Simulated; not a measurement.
# SnH₂ (triplet): correlated methods under varied settings at distance Sn1–H2 = 5.791 Å

Aim: run SnH₂ (triplet) at one geometry under a spread of methods and options, and see what each costs and gives.

Computed with an electronic-structure code, Gaussian basis. Level: the settings change from run to run.

19 further runs of the same task are left out: 16 that didn't finish, 3 set aside as unsound or not needed.

## Step 1: The system

The geometry derives from a PBE0/def2-TZVP stationary point (not a proven minimum). One bond is set to the value named and the two fragments are kept rigid. No spin-orbit coupling is included. Elements past krypton take def2 core potentials.

3 atoms, charge 0, spin multiplicity 3.

Atoms are counted from 1 here; the program's logs count them from 0.

Bond lengths: Sn1–H3 1.715 Å.

## Step 2: NEVPT4(SD)(2,5)/def2-SVP

Input file in.yaml:

```yaml
crystal:
  periodic: [false, false, false]
  atoms:
    - {symbol: Sn, position_ang: [0.000000, -0.031492, 0.029421]}
    - {symbol: H, position_ang: [0.000000, 2.878623, -4.977265]}
    - {symbol: H, position_ang: [0.000000, 0.830352, 1.512174]}
basis:
  gaussian: {orbitals: def2-SVP}
magnetization: {spin_polarized: false, initial_magnetization: 2}
correlation: {method: fic_nevpt4_sd, electrons: outside_noble_gas, active_space: {window: {electrons: 2, orbitals: 5}, states: [{multiplicity: 3, weights: [0.5, 1]}], root: 0}}
accuracy: high
scf: {lower_state_search: off}
```

Command:

```bash
> dft run in.yaml --threads 1 --pin off --events-out ev --progress --plain --max-ram 2393MiB
```

The log of the run:

```text
Functional definition: HF
  name "HF"
  cite "Fock, Z. Phys. 61, 126 (1930) doi:10.1007/BF01340294"
  parent pbe
  exchange = exact_x
  correlation = 0
these checks for a lower state are left out or cut short: stability, starts, cluster_reference, orbital_swaps, neighbouring_geometries, increment
756 factors; integrals over basis functions are off by at most 3.1e-9 eV
mean field evaluation 1: about -5833.4293 eV, gradient 6.8e0 eV
mean field evaluation 2: about -5833.4480 eV, gradient 6.9e0 eV
mean field evaluation 4: about -5833.9088 eV, gradient 9.2e-1 eV
mean field evaluation 8: about -5833.9185 eV, gradient 1.0e-1 eV
mean field evaluation 16: about -5833.9187 eV, gradient 3.4e-8 eV
mean field -5833.91867623 eV, -214.3925569795 hartree, gradient 3.4e-8 eV, S^2 2.000000; 0 other end points of the search recorded, 0 dependent functions left out
reference -5833.91867623 eV, -214.3925569795 hartree; 13, 11 occupied and 23, 25 virtual orbitals, 756 factors
state -5833.91688804 eV, -214.3924912645 hartree
state -5833.91670638 eV, -214.3924845886 hartree
state -5833.91688804 eV, -214.3924912645 hartree; corrected -5835.95901963 eV, -214.4675382162 hartree
state -5833.91670638 eV, -214.3924845886 hartree; corrected -5835.95981135 eV, -214.4675673115 hartree
an earlier search ended where averaged states of different weights were degenerate, so these states were given the mean of their weights and the orbitals were optimised with it; in the result, neighbours among these states lie up to 1.8e-4 eV apart
WARN: 2 active orbitals are nearly empty or full. The corrections depend on them more than the energy does, and are more stable in an active space without them
Total energy: -5835.95901963 eV, -214.4675382162 hartree
Checks for a lower state left out: stability, starts, cluster_reference, orbital_swaps, neighbouring_geometries, increment
```

Wall time 10 s (1 thread of Intel Xeon Platinum 8259CL at 2.50GHz, shared host).

From the report: 8 determinants; active occupations (of the averaged states) 1.00, 0.50, 0.50, 0.00, 0.00. The report marks this result as in doubt.

## Step 3: HF/def2-SVP

Input file in.yaml:

```yaml
crystal:
  periodic: [false, false, false]
  atoms:
    - {symbol: Sn, position_ang: [0.000000, -0.031492, 0.029421]}
    - {symbol: H, position_ang: [0.000000, 2.878623, -4.977265]}
    - {symbol: H, position_ang: [0.000000, 0.830352, 1.512174]}
basis:
  gaussian: {orbitals: def2-SVP, point_charges: [{charge: 1.00, position_ang: [3.593, 0.439, -0.228]}]}
magnetization: {spin_polarized: false, initial_magnetization: 2}
hamiltonian: {xc: hf}
output: {orbitals: {seedname: orbitals}}
```

Same command.

The log of the run:

```text
Functional definition: HF
  name "HF"
  cite "Fock, Z. Phys. 61, 126 (1930) doi:10.1007/BF01340294"
  parent pbe
  exchange = exact_x
  correlation = 0
444 factors; integrals over basis functions are off by at most 5.1e-4 eV
mean field evaluation 1: about -5833.8446 eV, gradient 7.1e0 eV
mean field evaluation 2: about -5833.8606 eV, gradient 7.2e0 eV
mean field evaluation 4: about -5834.3311 eV, gradient 1.1e0 eV
mean field evaluation 8: about -5834.3538 eV, gradient 1.3e-1 eV
mean field evaluation 16: about -5817.8700 eV, gradient 2.2e1 eV
mean field evaluation 32: about -5833.6988 eV, gradient 4.8e-1 eV
mean field evaluation 64: about -5833.8447 eV, gradient 7.1e0 eV
mean field -5834.35440859 eV, -214.4085698480 hartree, gradient 1.3e-5 eV, S^2 2.000000; 2 other end points of the search recorded, 0 dependent functions left out
reference -5834.35440859 eV, -214.4085698480 hartree; 13, 11 occupied and 23, 25 virtual orbitals, 444 factors
Total energy: -5834.35440859 eV, -214.4085698480 hartree
```

Wall time 0.66 s (1 thread of Intel Xeon Platinum 8259CL at 2.50GHz, shared host).

## Step 4: CCSDT(Q)/B on ROHF/def2-SVP

Input file in.yaml:

```yaml
crystal:
  periodic: [false, false, false]
  atoms:
    - {symbol: Sn, position_ang: [0.000000, -0.031492, 0.029421]}
    - {symbol: H, position_ang: [0.000000, 2.878623, -4.977265]}
    - {symbol: H, position_ang: [0.000000, 0.830352, 1.512174]}
basis:
  gaussian: {orbitals: def2-SVP}
magnetization: {spin_polarized: false, initial_magnetization: 2}
correlation: {method: ccsdt_q_b, electrons: outside_noble_gas}
accuracy: high
```

Same command.

The log of the run, shortened:

```text
Functional definition: HF
  name "HF"
  cite "Fock, Z. Phys. 61, 126 (1930) doi:10.1007/BF01340294"
  parent pbe
[...]
756 factors; integrals over basis functions are off by at most 3.1e-9 eV
[...]
mean field -5833.91867623 eV, -214.3925569795 hartree, gradient 3.4e-8 eV, S^2 2.000000; 7 other end points of the search recorded, 0 dependent functions left out
[...]
determinant -5833.91867623 eV, -214.3925569795 hartree, with singles and doubles -5835.98007524 eV, -214.4683119956 hartree
determinant -5833.91844234 eV, -214.3925483841 hartree, with singles and doubles -5835.97985537 eV, -214.4683039157 hartree
determinant -5833.91867623 eV, -214.3925569795 hartree, with singles and doubles -5835.97930104 eV, -214.4682835443 hartree
determinant -5833.91844234 eV, -214.3925483841 hartree, with singles and doubles -5835.97908799 eV, -214.4682757148 hartree
9 core orbitals not correlated: weight in the atoms' cores, before any rotation towards them, 0.999 or more for the frozen orbitals, at most 0.001 for the correlated occupied ones
reference -5833.91867623 eV, -214.3925569795 hartree; 4, 2 occupied and 23, 25 virtual orbitals, 756 factors
second order -1.49206062 eV of doubles, -0.04787025 eV of singles
cycle   1  -1.89853893 eV  change   -3.6e-1 eV  update   5.7e-2
[...]
cycle  32  -2.10506191 eV  change   1.9e-10 eV  update  6.0e-10
perturbative correction -0.00082981 eV, -0.0000304949 hartree
Total energy: -5836.02456795 eV, -214.4699470728 hartree
```

It took 14 s on 1 thread of Intel Xeon Platinum 8259CL at 2.50GHz, shared host.

From the report: correlation -2.1059 eV; T1 0.018; largest double amplitude 0.08.

## Step 5: MRCISD+Q(2,6)/def2-SVP

Changes to in.yaml since step 4:

```diff
@@ -9,3 +9,2 @@
 magnetization: {spin_polarized: false, initial_magnetization: 2}
-correlation: {method: ccsdt_q_b, electrons: outside_noble_gas}
-accuracy: high
+correlation: {method: fic_mrcisd_q, electrons: outside_noble_gas, active_space: {window: {electrons: 2, orbitals: 6}, states: [{multiplicity: 3, weights: [1, 1]}]}}
```

Launched as before.

The log of the run, shortened:

```text
Functional definition: HF
  name "HF"
  cite "Fock, Z. Phys. 61, 126 (1930) doi:10.1007/BF01340294"
  parent pbe
[...]
722 factors; integrals over basis functions are off by at most 1.5e-7 eV
[...]
mean field -5833.91867621 eV, -214.3925569787 hartree, gradient 4.1e-6 eV, S^2 2.000000; 6 other end points of the search recorded, 0 dependent functions left out
reference -5833.91867621 eV, -214.3925569787 hartree; 13, 11 occupied and 23, 25 virtual orbitals, 722 factors
state -5833.91690579 eV, -214.3924919170 hartree
state -5833.91670629 eV, -214.3924845852 hartree
contracted CI cycle   1: correlation 0.00000000 eV, 0.0000000000 hartree, residual 9.00e0 eV
contracted CI cycle   2: correlation -1.90970574 eV, -0.0701803915 hartree, residual 1.71e0 eV
contracted CI cycle   3: correlation -1.99468678 eV, -0.0733033870 hartree, residual 5.86e-1 eV
contracted CI cycle   4: correlation -2.00456052 eV, -0.0736662403 hartree, residual 2.28e-1 eV
[...]
contracted CI cycle   2: correlation -1.90295077 eV, -0.0699321511 hartree, residual 1.76e0 eV
contracted CI cycle   3: correlation -1.99392301 eV, -0.0732753192 hartree, residual 6.06e-1 eV
contracted CI cycle   4: correlation -2.00429724 eV, -0.0736565651 hartree, residual 2.36e-1 eV
contracted CI cycle   5: correlation -2.00563566 eV, -0.0737057509 hartree, residual 8.24e-2 eV
contracted CI cycle   6: correlation -2.00581276 eV, -0.0737122592 hartree, residual 3.77e-2 eV
contracted CI cycle   7: correlation -2.00585264 eV, -0.0737137250 hartree, residual 1.67e-2 eV
contracted CI cycle   8: correlation -2.00585878 eV, -0.0737139505 hartree, residual 5.99e-3 eV
contracted CI cycle   9: correlation -2.00585954 eV, -0.0737139786 hartree, residual 2.07e-3 eV
contracted CI cycle  10: correlation -2.00585963 eV, -0.0737139818 hartree, residual 7.21e-4 eV
state -5833.91670629 eV, -214.3924845852 hartree; corrected -5836.05884949 eV, -214.4712068958 hartree
WARN: 3 active orbitals are nearly empty or full. The corrections depend on them more than the energy does, and are more stable in an active space without them
Total energy: -5836.05896905 eV, -214.4712112899 hartree
```

Run time: 27 s. Hardware: 1 thread of Intel Xeon Platinum 8259CL at 2.50GHz, shared host.

From the report: 36 determinants; active occupations (of the averaged states) 1.00, 0.50, 0.50, 0.00, 0.00, 0.00. The report marks this result as in doubt.

## Step 6: MRCISD+Q(relaxed)(6,7)/def2-SVP

Input file in.yaml:

```yaml
crystal:
  periodic: [false, false, false]
  atoms:
    - {symbol: Sn, position_ang: [0.000000, -0.031492, 0.029421]}
    - {symbol: H, position_ang: [0.000000, 2.878623, -4.977265]}
    - {symbol: H, position_ang: [0.000000, 0.830352, 1.512174]}
basis:
  gaussian: {orbitals: def2-SVP}
magnetization: {spin_polarized: false, initial_magnetization: 2}
correlation: {method: fic_mrcisd_q_relaxed, electrons: outside_noble_gas, active_space: {window: {electrons: 6, orbitals: 7}, states: [{multiplicity: 3, weights: [1, 0.5, 1]}]}}
accuracy: high
```

Same command.

The log of the run, shortened:

```text
Functional definition: HF
  name "HF"
  cite "Fock, Z. Phys. 61, 126 (1930) doi:10.1007/BF01340294"
  parent pbe
[...]
756 factors; integrals over basis functions are off by at most 3.1e-9 eV
[...]
mean field -5833.91867623 eV, -214.3925569795 hartree, gradient 3.4e-8 eV, S^2 2.000000; 6 other end points of the search recorded, 0 dependent functions left out
reference -5833.91867623 eV, -214.3925569795 hartree; 13, 11 occupied and 23, 25 virtual orbitals, 756 factors
state -5834.77337387 eV, -214.4239665382 hartree
state -5834.72681350 eV, -214.4222554762 hartree
state -5833.33219661 eV, -214.3710042510 hartree
contracted CI cycle   1: correlation 0.00000000 eV, 0.0000000000 hartree, residual 7.26e0 eV
contracted CI cycle   2: correlation -1.17197584 eV, -0.0430693177 hartree, residual 1.67e0 eV
[...]
contracted CI cycle   8: correlation -0.98927885 eV, -0.0363553272 hartree, residual 6.83e-3 eV
contracted CI cycle   9: correlation -0.98927981 eV, -0.0363553625 hartree, residual 3.03e-3 eV
contracted CI cycle  10: correlation -0.98928061 eV, -0.0363553917 hartree, residual 7.52e-3 eV
contracted CI cycle  11: correlation -0.98927975 eV, -0.0363553604 hartree, residual 2.65e-3 eV
contracted CI cycle  12: correlation -0.98927988 eV, -0.0363553649 hartree, residual 8.48e-4 eV
contracted CI cycle  13: correlation -0.98927989 eV, -0.0363553655 hartree, residual 3.14e-4 eV
contracted CI cycle  14: correlation -0.98927989 eV, -0.0363553655 hartree, residual 1.11e-4 eV
contracted CI cycle  15: correlation -0.98927989 eV, -0.0363553655 hartree, residual 3.22e-5 eV
contracted CI cycle  16: correlation -0.98927989 eV, -0.0363553655 hartree, residual 9.34e-6 eV
state -5833.33219661 eV, -214.3710042510 hartree; corrected -5834.35139693 eV, -214.4084591716 hartree
Total energy: -5835.37143475 eV, -214.4459448704 hartree
```

It took 45 s on 1 thread of Intel Xeon Platinum 8259CL at 2.50GHz, shared host.

From the report: 600 determinants; active occupations (of the averaged states) 1.97, 1.57, 1.00, 0.81, 0.61, 0.03, 0.01.

## Step 7: All runs side by side

Where basis and cores are those of an earlier FCI/def2-SVP run (-5836.0243 eV), and the state is the same kind, the miss against it is given. † marks a result that the program doubts.

| level | correlated | functions | energy (eV) | from FCI (meV) | time |
| --- | --- | --- | --- | --- | --- |
| NEVPT4(SD)(2,5)/def2-SVP (lowest root of an average) † | outside noble gas | 36 | -5835.9590 |  | 10 s |
| HF/def2-SVP (beside a point charge) |  | 36 | -5834.3544 |  | 0.66 s |
| CCSDT(Q)/B on ROHF/def2-SVP | outside noble gas | 36 | -5836.0246 | -0.3 | 14 s |
| MRCISD+Q(2,6)/def2-SVP (mean of several states) † | outside noble gas | 36 | -5836.0590 |  | 27 s |
| MRCISD+Q(relaxed)(6,7)/def2-SVP (mean of several states) | outside noble gas | 36 | -5835.3714 |  | 45 s |

## Step 8: Outcome

```
quantity                                                           value
    runs                                                               5
quickest                     HF/def2-SVP (beside a point charge), 0.66 s
 slowest  MRCISD+Q(relaxed)(6,7)/def2-SVP (mean of several states), 45 s
```

**Reading.** Total energies in different bases, with other cores or another treatment of relativity can't be set against each other. MRCISD+Q(relaxed)(6,7)/def2-SVP (mean of several states) took 68 times as long as HF/def2-SVP (beside a point charge); the jobs differ in more than the method.
